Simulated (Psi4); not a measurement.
**CBrF3 (bromofluoroform) at HF/def2-SVP**

What is the energy change on altering one bond length of CBrF3 (bromofluoroform) at HF/def2-SVP? 

Program for the calculation: Psi4 1.11.

1 further run of the same task is left out (set aside as unsound or not needed).

**The experiment to reproduce.**

NIST CCCBDB quotes, for the gas: dipole moment 0.64 D.

How close the calculation comes is told below.

## (1) The system as given

CBrF3 has 5 atoms, charge 0, and is taken as a singlet. As SMILES, `FC(F)(F)Br`. The coordinates come from a PBE0-D4/def2-TZVP relaxation.

Bond lengths: F1–C2 1.321 Å, C2–F3 1.321 Å, C2–F4 1.321 Å, C2–Br5 1.931 Å. Angles: F1–C2–F3 108.8°, F1–C2–F4 108.8°, F1–C2–Br5 110.1°, F3–C2–F4 108.8°, F3–C2–Br5 110.1°, F4–C2–Br5 110.1°.

## (2) Energy and gradient at HF/def2-SVP

Contents of cbrf3.xyz:

```xyz
5
CBrF3
F      0.037000     0.053990     1.362470
C      0.040800    -0.093400     0.049910
F     -0.703820    -1.138350    -0.263400
F      1.279480    -0.318030    -0.349770
Br    -0.653460     1.495800    -0.799190
```

Contents of run_ase.py:

```python
import numpy as np
from ase.calculators.psi4 import Psi4
from ase.io import read

mol = read('cbrf3.xyz')
calc = Psi4(atoms=mol, method='hf', basis='def2-SVP', memory='2200MB', num_threads=1, charge=0, multiplicity=1, label='calc', reference='rhf')
calc.psi4.set_options({'puream': True, 'e_convergence': 1e-09, 'd_convergence': 1e-08, 'scf_type': 'pk'})
mol.calc = calc

forces = mol.get_forces()
print(f'energy: {mol.get_potential_energy():.6f} eV')
print('forces / eV A^-1')
print(np.round(forces, 5))
```

Launch:

```sh
$ python run_ase.py
```

calc.dat, cut to the lines that bear on the results:

```text
[...]
  Running in c1 symmetry.
[...]
  Nuclear repulsion =  368.321308079113521
[...]
  Multiplicity = 1
[...]
  Nalpha       = 34
  Nbeta        = 34
[...]
    Number of basis functions: 88
[...]
   @RHF iter   1: -2907.66292324009373   -1.72181e+00   1.37469e-02 DIIS/ADIIS
[...]
   @RHF iter  11: -2908.00501275202305   -6.82121e-12   4.14845e-09 DIIS
[...]
    Orbital Energies [Eh]
    ---------------------
    Doubly Occupied:
       1A   -490.013023     2A    -65.182163     3A    -58.554219
       4A    -58.552363     5A    -58.552363     6A    -26.366152
       7A    -26.366131     8A    -26.366131     9A    -11.579135
      10A     -9.874375    11A     -7.491766    12A     -7.481397
      13A     -7.481397    14A     -3.234541    15A     -3.229793
      16A     -3.229793    17A     -3.218540    18A     -3.218540
      19A     -1.755208    20A     -1.651027    21A     -1.651026
      22A     -1.097189    23A     -0.965764    24A     -0.867198
      25A     -0.867197    26A     -0.821423    27A     -0.744497
      28A     -0.744496    29A     -0.700206    30A     -0.700205
      31A     -0.681239    32A     -0.557714    33A     -0.457535
      34A     -0.457534
[...]
  @RHF Final Energy: -2908.00501275202305
   => Energetics <=
    Nuclear Repulsion Energy =            368.3213080791135212
    One-Electron Energy =               -4783.2300807524898119
    Two-Electron Energy =                1506.9037599213529575
    Total Energy =                      -2908.0050127520230490
[...]
 Multipole Moments:
 ------------------------------------------------------------------------------------
     Multipole            Electronic (a.u.)      Nuclear  (a.u.)        Total (a.u.)
 ------------------------------------------------------------------------------------
 L = 1.  Multiply by 2.5417464519 to convert [e a0] to [Debye]
 Dipole X            :         -2.0288672            1.9269298           -0.1019375
 Dipole Y            :          4.6441661           -4.4108287            0.2333374
 Dipole Z            :         -2.4813462            2.3566745           -0.1246717
 Magnitude           :                                                    0.2835148
[...]
  -Total Gradient:
     Atom            X                  Y                   Z
    ------   -----------------  -----------------  -----------------
       1       -0.000850075887     0.004579309731     0.023949767951
       2       -0.003428944012     0.007849114036    -0.004194559354
       3       -0.014901565815    -0.018041326460    -0.006897163135
       4        0.022713221732    -0.002477963597    -0.008534671729
       5       -0.003532635965     0.008090866507    -0.004323373826
[...]
```

Standard output:

```text
energy: -79130.846963 eV
forces / eV A^-1
[[ 0.04371 -0.23548 -1.23155]
 [ 0.17632 -0.40362  0.21569]
 [ 0.76627  0.92772  0.35467]
 [-1.16796  0.12742  0.43887]
 [ 0.18166 -0.41605  0.22232]]
```

Wall time 6.9 s (1 thread of Intel Xeon Platinum 8375C at 2.90GHz (Ice Lake), shared host); peak memory 0.36 GiB.

## (3) The distorted shape: a single-point energy at HF/def2-SVP

Contents of cbrf3.xyz:

```xyz
5
CBrF3
F      0.260412     0.367511     1.456474
C      0.264212     0.220121     0.143914
F     -0.703820    -1.138350    -0.263400
F      1.502892    -0.004509    -0.255766
Br    -0.430048     1.809321    -0.705186
```

Contents of job.py:

```python
import psi4

psi4.set_memory(2200000000)
psi4.set_num_threads(1)
psi4.set_output_file('run.log', False)

with open('cbrf3.xyz') as f:
    atoms = ''.join(f.readlines()[2:])
mol = psi4.geometry('0 1\n' + atoms + 'symmetry c1')

psi4.set_options(dict(basis='def2-SVP', puream=True, e_convergence=1e-09, d_convergence=1e-08, scf_type='pk'))

result = psi4.energy("scf")
print(f'scf energy: {result:.10f} Eh')
```

Launch:

```sh
$ python job.py
```

run.log, cut to the lines that bear on the results:

```text
[...]
  Running in c1 symmetry.
[...]
  Nuclear repulsion =  351.662603009388931
[...]
  Multiplicity = 1
[...]
  Nalpha       = 34
  Nbeta        = 34
[...]
    Number of basis functions: 88
[...]
   @RHF iter   1: -2907.52708591926466   -2.13251e+00   1.41022e-02 ADIIS/DIIS
[...]
   @RHF iter  13: -2907.92455397611138   -6.36646e-12   4.84770e-09 DIIS
[...]
    Orbital Energies [Eh]
    ---------------------
    Doubly Occupied:
       1A   -490.038234     2A    -65.206941     3A    -58.579139
       4A    -58.577056     5A    -58.577024     6A    -26.396584
       7A    -26.396566     8A    -26.292489     9A    -11.606591
      10A     -9.898850    11A     -7.516681    12A     -7.505440
      13A     -7.505317    14A     -3.259716    15A     -3.254649
      16A     -3.254480    17A     -3.242131    18A     -3.242130
      19A     -1.746394    20A     -1.672064    21A     -1.506167
      22A     -1.113960    23A     -0.966228    24A     -0.860742
      25A     -0.827454    26A     -0.821288    27A     -0.746085
      28A     -0.716621    29A     -0.667227    30A     -0.627191
      31A     -0.624328    32A     -0.565063    33A     -0.476005
      34A     -0.474338
[...]
  @RHF Final Energy: -2907.92455397611138
   => Energetics <=
    Nuclear Repulsion Energy =            351.6626030093889312
    One-Electron Energy =               -4749.6519644310264994
    Two-Electron Energy =                1490.0648074455266396
    Total Energy =                      -2907.9245539761113832
[...]
 Multipole Moments:
 ------------------------------------------------------------------------------------
     Multipole            Electronic (a.u.)      Nuclear  (a.u.)        Total (a.u.)
 ------------------------------------------------------------------------------------
 L = 1.  Multiply by 2.5417464519 to convert [e a0] to [Debye]
 Dipole X            :         -1.5860672            1.8146693            0.2286021
 Dipole Y            :          5.5038750           -4.5683673            0.9355077
 Dipole Z            :         -2.3468148            2.3094392           -0.0373756
 Magnitude           :                                                    0.9637586
[...]
```

On the terminal:

```text
scf energy: -2907.9245539761 Eh
```

It took 3.3 s on 1 thread of Intel Xeon Platinum 8375C at 2.90GHz (Ice Lake), shared host; peak memory 0.32 GiB.

## (4) Summary of results

At HF/def2-SVP:

| quantity | value |
| --- | --- |
| first shape: total energy | -2908.00501 Eh |
| first shape: dipole moment | 0.72 D |
| first shape: HOMO energy | -12.45 eV |
| first shape: LUMO energy | 3.58 eV |
| first shape: HOMO–LUMO gap | 16.03 eV |
| first shape: largest force on an atom | 1.255 eV/Å |
| distorted shape: total energy | -2907.92455 Eh |
| distorted shape: dipole moment | 2.45 D |
| distorted shape: HOMO energy | -12.91 eV |
| distorted shape: LUMO energy | 2.15 eV |
| distorted shape: HOMO–LUMO gap | 15.06 eV |
| energy change with the C2–F3 bond stretched from 1.321 to 1.717 Å | 2.189 eV |

With the C2–F3 bond stretched from 1.321 to 1.717 Å the energy rises by 2.19 eV (50 kcal/mol). The first shape isn't relaxed at this level, so the change isn't measured from a minimum. The largest force (first shape) is 1.25 eV/Å: the shape isn't a stationary point for this species at this level. Experiment gives 0.64 D for the dipole moment (NIST CCCBDB), so the computed value is 0.08 D (13 %) too high.
